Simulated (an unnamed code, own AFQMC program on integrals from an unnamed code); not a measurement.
# The tungsten atom (septet): quantum Monte Carlo beside coupled cluster, def2-TZVPP, part 2 of 2

unnamed code, Gaussian basis, and an in-house AFQMC program on its integrals; all values are calculated; def2-TZVPP, frozen cores. Earlier steps stand in the parts before.

## (9) wB97M-V (unrestricted)

in.yaml

```yaml
crystal:
  periodic: [false, false, false]
  atoms:
    - {symbol: W, position_ang: [0.000000, 0.000000, 0.000000]}
basis:
  gaussian: {orbitals: def2-TZVPP}
magnetization: {spin_polarized: true, initial_magnetization: 6}
hamiltonian: {xc: {name: wB97M-V}}
output: {orbitals: {seedname: orbitals}}
```

Started as:

```bash
$ dft run in.yaml --threads 1 --pin off --events-out ev --progress --plain --max-ram 5120MiB --backend cpu
```

Output, cut to the lines that bear on the results:

```text
Functional definition: wB97M-V
  name "wB97M-V"
  cite "Mardirossian & Head-Gordon, J. Chem. Phys. 144, 214110 (2016) doi:10.1063/1.4952647"
  cite "Becke, J. Chem. Phys. 107, 8554 (1997) doi:10.1063/1.475007"
  cite "Vydrov & Van Voorhis, J. Chem. Phys. 133, 244103 (2010) doi:10.1063/1.3521275"
  # Of w^i u^j: cxij and so on, Table III.
[...]
  gx(w, u) = 1 - cx + cx01*u + cx10*w
  gss(w, u) = css00 + css04*u^4 + css10*w + css20*w^2 + css43*w^4*u^3
  gos(w, u) = cos00 + cos10*w + (cos20 + cos21*u)*w^2 + (cos60 + cos61*u)*w^6
[...]
      + integral(e_c_pw_mod_opposite_spin*gos(b97_w_opposite, b97_u_opposite)) + vv10(b, c)
340 factors; their error is unknown
75 factors; integrals over basis functions are off by at most 4.3e-5 eV
[...]
mean field -1818.90107669 eV, -66.8433816728 hartree, gradient 8.9e-5 eV, S^2 12.002366; 0 other end points of the search recorded, 0 dependent functions left out
reference -1818.90110653 eV, -66.8433827696 hartree; 10, 4 occupied and 46, 52 virtual orbitals, 340 factors
Total energy: -1818.90110653 eV, -66.8433827696 hartree
```

It took 2.5 s on 1 thread of AMD EPYC 7R13 (Zen 3), shared host; peak memory 1.5 GiB.

From the report: ⟨S²⟩ of the determinant 12.002 (pure septet: 12.00).

## (10) B2PLYP (unrestricted)

Changes to in.yaml since step 9:

```diff
@@ -7,3 +7,3 @@
 magnetization: {spin_polarized: true, initial_magnetization: 6}
-hamiltonian: {xc: {name: wB97M-V}}
-output: {orbitals: {seedname: orbitals}}
+hamiltonian: {xc: {name: B2PLYP}}
+correlation: {electrons: outside_noble_gas}
```

Same command.

Output, cut to the lines that bear on the results:

```text
Functional definition: B2PLYP
  name "B2PLYP"
  cite "Grimme, J. Chem. Phys. 124, 034108 (2006) doi:10.1063/1.2148954"
  cite "Becke, Phys. Rev. A 38, 3098 (1988) doi:10.1103/PhysRevA.38.3098"
  cite "Lee, Yang & Parr, Phys. Rev. B 37, 785 (1988) doi:10.1103/PhysRevB.37.785"
[...]
367 factors; integrals over basis functions are off by at most 2.1e-4 eV
[...]
mean field -1815.21630259 eV, -66.7079687223 hartree, gradient 2.1e-6 eV, S^2 12.001665; 0 other end points of the search recorded, 0 dependent functions left out
4 core orbitals not correlated: weight in the atoms' cores, before any rotation towards them, 1.000 or more for the frozen orbitals, at most 0.000 for the correlated occupied ones
reference -1815.21641034 eV, -66.7079726821 hartree; 6, 0 occupied and 46, 52 virtual orbitals, 367 factors
second order -2.43152691 eV of doubles, -0.00000000 eV of singles
Total energy: -1815.87292260 eV, -66.7320990628 hartree
```

It took 1 s on 1 thread of AMD EPYC 7R13 (Zen 3), shared host; peak memory 1.5 GiB.

From the report: ⟨S²⟩ of the determinant 12.002 (pure septet: 12.00).

## (11) Phaseless AFQMC, CISD trial on UHF

It reads the integrals that the CCSD(T) run on this determinant wrote.

Started as:

```bash
$ afqmc ham --method phaseless --trial cisd --walkers 4000 --populations 20 --least-time 60 --time-step 0.005 --steps-per-block 50 --equilibration-blocks 40 --max-blocks 4000 --target-error 0.00015 --factor-cut 1e-05 --start spin_pure --seed 3899 --release-times 0.24,0.6,1.2,2,3,4.2 --release-step 0.04 --release-every 3 --taylor-order 6
```

Output:

```text
orbitals 52  electrons 6 0  factors 367 of 367
reference energy -66.36046900 Eh
CCSD correlation -0.08279888 Eh in 7 cycles, weight of the determinant in the CISD state 0.9559
energy of the start -66.443269 Eh
 block  time / (1/Eh)  mean weight  energy / Eh
     1     0.250  1.0000  -66.443250
     2     0.500  1.0000  -66.443741
     3     0.750  1.0001  -66.444135
     4     1.000  0.9999  -66.444738
     5     1.250  0.9999  -66.445005
     6     1.500  1.0000  -66.445128
     7     1.750  1.0000  -66.445388
     8     2.000  1.0002  -66.445246
     9     2.250  1.0001  -66.445416
    10     2.500  1.0000  -66.445382
    11     2.750  0.9998  -66.445378
    13     3.250  1.0000  -66.445339
    15     3.750  0.9999  -66.445630
    17     4.250  1.0000  -66.445523
    19     4.750  1.0000  -66.445427
    21     5.250  1.0001  -66.445494
    23     5.750  0.9999  -66.445573
    25     6.250  0.9998  -66.445399
    27     6.750  1.0000  -66.445769
    29     7.250  0.9998  -66.445408
    31     7.750  1.0000  -66.445362
    33     8.250  1.0001  -66.445494
    35     8.750  0.9995  -66.445619
    37     9.250  1.0000  -66.445273
    39     9.750  0.9999  -66.445527
    41    10.250  0.9994  -66.445668
    43    10.750  1.0000  -66.445544
    45    11.250  0.9999  -66.445531
    47    11.750  0.9997  -66.445432
    49    12.250  1.0001  -66.445531
    51    12.750  0.9999  -66.445243
    53    13.250  0.9999  -66.445502
    55    13.750  1.0000  -66.445588
    57    14.250  1.0002  -66.445274
    59    14.750  0.9998  -66.445575
    61    15.250  0.9999  -66.445418
    63    15.750  0.9997  -66.445134
    65    16.250  1.0001  -66.445117
    67    16.750  1.0001  -66.445182
    69    17.250  1.0002  -66.445256
    71    17.750  0.9999  -66.445300
    73    18.250  1.0002  -66.445189
    75    18.750  0.9998  -66.445284
    77    19.250  0.9998  -66.444995
    79    19.750  1.0000  -66.445357
    81    20.250  1.0000  -66.445564
    83    20.750  1.0002  -66.445212
    85    21.250  1.0000  -66.445557
    87    21.750  0.9999  -66.445287
    89    22.250  1.0005  -66.445193
    91    22.750  0.9999  -66.444932
    93    23.250  0.9998  -66.445343
    95    23.750  1.0002  -66.445266
    97    24.250  0.9995  -66.445035
    99    24.750  0.9999  -66.445439
error from the spread of 20 populations
released: time / (1/Eh)  energy / Eh  error  mean overlap
  0.24  -66.445493  0.000036  0.9972
  0.60  -66.453198  0.007565  0.9969
  1.20  -66.444300  0.001380  0.9937
  2.00  -66.445783  0.000041  0.9938
  3.00  -66.445672  0.000197  0.9936
  4.20  -66.445965  0.001091  0.9919
energy -66.445292 +/- 0.000053 Eh
```

Energy -1808.0685 ± 0.0015 eV. Caveats: constraint bias not in the error.

## (12) Phaseless AFQMC, single-determinant trial on UHF

It reads the integrals that the CCSD(T) run on this determinant wrote.

Started as:

```bash
$ afqmc ham --method phaseless --trial hf --walkers 4000 --populations 20 --least-time 40 --time-step 0.005 --steps-per-block 20 --equilibration-blocks 160 --max-blocks 4000 --target-error 0.0007499999999999999 --factor-cut 1e-05 --start spin_pure --seed 9710 --taylor-order 6
```

Output:

```text
orbitals 52  electrons 6 0  factors 367 of 367
reference energy -66.36046900 Eh
CCSD correlation -0.08279888 Eh in 7 cycles, weight of the determinant in the CISD state 0.9559
energy of the start -66.360469 Eh
 block  time / (1/Eh)  mean weight  energy / Eh
     1     0.100  1.0005  -66.378370
     2     0.200  1.0005  -66.391605
     3     0.300  1.0005  -66.401983
     4     0.400  1.0004  -66.409525
     5     0.500  1.0006  -66.415360
     6     0.600  1.0003  -66.420407
     7     0.700  1.0002  -66.425211
     8     0.800  1.0001  -66.427068
     9     0.900  1.0003  -66.429813
    10     1.000  1.0002  -66.432181
    13     1.300  1.0000  -66.436631
    19     1.900  1.0001  -66.441764
    25     2.500  0.9998  -66.444522
    31     3.100  1.0003  -66.443776
    37     3.700  1.0001  -66.446851
    43     4.300  1.0001  -66.443325
    49     4.900  0.9998  -66.443231
    55     5.500  0.9999  -66.441535
    61     6.100  1.0001  -66.443400
    67     6.700  1.0001  -66.442931
    73     7.300  0.9999  -66.445673
    79     7.900  1.0001  -66.444604
    85     8.500  1.0002  -66.443244
    91     9.100  1.0002  -66.444480
    97     9.700  0.9998  -66.443131
   103    10.300  1.0001  -66.445497
   109    10.900  1.0002  -66.446632
   115    11.500  1.0001  -66.442072
   121    12.100  0.9998  -66.439945
   127    12.700  0.9997  -66.442611
   133    13.300  0.9999  -66.441843
   139    13.900  1.0002  -66.441693
   145    14.500  1.0002  -66.441737
   151    15.100  0.9998  -66.443257
   157    15.700  1.0002  -66.444727
   163    16.300  1.0000  -66.441196
   169    16.900  1.0000  -66.442156
   175    17.500  0.9999  -66.443847
   181    18.100  1.0001  -66.441121
   187    18.700  1.0002  -66.440404
   193    19.300  1.0001  -66.440753
   199    19.900  1.0002  -66.441597
   205    20.500  0.9997  -66.442724
   211    21.100  1.0001  -66.441591
   217    21.700  1.0000  -66.442031
   223    22.300  0.9997  -66.443128
   229    22.900  0.9997  -66.440602
   235    23.500  1.0000  -66.440688
error from the spread of 20 populations
energy -66.441722 +/- 0.000485 Eh
```

Hardware: 1 × NVIDIA H100 80GB HBM3 with 2 threads of AMD EPYC 7R13 (Zen 3), shared host.

Energy -1807.9714 ± 0.0132 eV. Caveats: constraint bias not in the error.

## (13) Free-projection AFQMC, CISD trial on UHF

It reads the integrals that the CCSD(T) run on this determinant wrote.

Started as:

```bash
$ afqmc ham --method free --trial cisd --walkers 4000 --time-step 0.03 --max-blocks 4000 --target-error 0.0003 --factor-cut 1e-05 --seed 8917 --times 0,0.3,0.6,1.2,1.8,2.4,3.6,4.8,6 --taylor-order 8
```

Output:

```text
orbitals 52  electrons 6 0  factors 367 of 367
reference energy -66.36046900 Eh
CCSD correlation -0.08279888 Eh in 7 cycles, weight of the determinant in the CISD state 0.9559
repeat  energy at the last time / Eh  error
    10  -66.445887  0.000038
    20  -66.445894  0.000025
    30  -66.445891  0.000022
time / (1/Eh)  energy / Eh  error  mean overlap
  0.00  -66.443267  0.000003  1.0461
  0.30  -66.444749  0.000008  1.0459
  0.60  -66.445289  0.000007  1.0448
  1.20  -66.445640  0.000012  1.0440
  1.80  -66.445740  0.000014  1.0450
  2.40  -66.445831  0.000017  1.0421
  3.60  -66.445885  0.000020  1.0413
  4.80  -66.445878  0.000025  1.0400
  6.00  -66.445888  0.000022  1.0403
energy -66.445888 +/- 0.000022 Eh
```

Hardware: 1 × NVIDIA H100 80GB HBM3 with 2 threads of AMD EPYC 7R13 (Zen 3), shared host.

Energy -1808.0847 ± 0.0006 eV. Caveats: remainder of the start not in the error.

## (14) AFQMC on the ladder

On the UHF determinant, counted from CCSDT(Q) (a yardstick, not exact):

```
                                                              level  energy (eV)  from CCSDT(Q) (kcal/mol)  statistical error (kcal/mol)
                                                                 HF   -1805.7604                    +53.61                                    
                                                                MP2   -1807.7843                     +6.94                                    
                                                               CCSD   -1808.0134                     +1.65                                    
                                                            CCSD(T)   -1808.0746                     +0.24                                    
                                                           CCSDT(Q)   -1808.0852                      0.00                                    
              Phaseless AFQMC, CISD trial, step 0.005, 4000 walkers   -1808.0685                     +0.38                          0.03
Phaseless AFQMC, single-determinant trial, step 0.005, 4000 walkers   -1807.9714                     +2.62                          0.30
         Free-projection AFQMC, CISD trial, step 0.03, 4000 walkers   -1808.0847                     +0.01                          0.01
```

The functionals' totals stand on their own zeros and serve differences with other points: PBE -1822.402 eV; r2SCAN -1822.830 eV; PBE0 -1821.411 eV; B3LYP -1821.848 eV; wB97M-V -1818.901 eV; B2PLYP -1815.873 eV.

## (15) Outcome

What follows sums up all 2 parts.

| quantity | value |
| --- | --- |
| CCSD(T) on UHF from CCSDT(Q) | +0.24 kcal/mol |
| Phaseless AFQMC, CISD trial on UHF from CCSDT(Q) | +0.38 ± 0.03 kcal/mol |
| Phaseless AFQMC, single-determinant trial on UHF from CCSDT(Q) | +2.62 ± 0.30 kcal/mol |
| Free-projection AFQMC, CISD trial on UHF from CCSDT(Q) | +0.01 ± 0.01 kcal/mol |

**Reading.** On UHF the phaseless walk with the CISD trial lies +0.38 kcal/mol from CCSDT(Q), 11 times its error bar. A single-determinant trial moves the result by +2.24 kcal/mol. Free projection has no constraint; at the last time it gives +0.01 ± 0.01 kcal/mol, and from a start that isn't spin pure other spins can mix in. Error bars are statistical and leave out the constraint, the time step and what remains of the start. W carries a core potential, and spin-orbit coupling is left out.
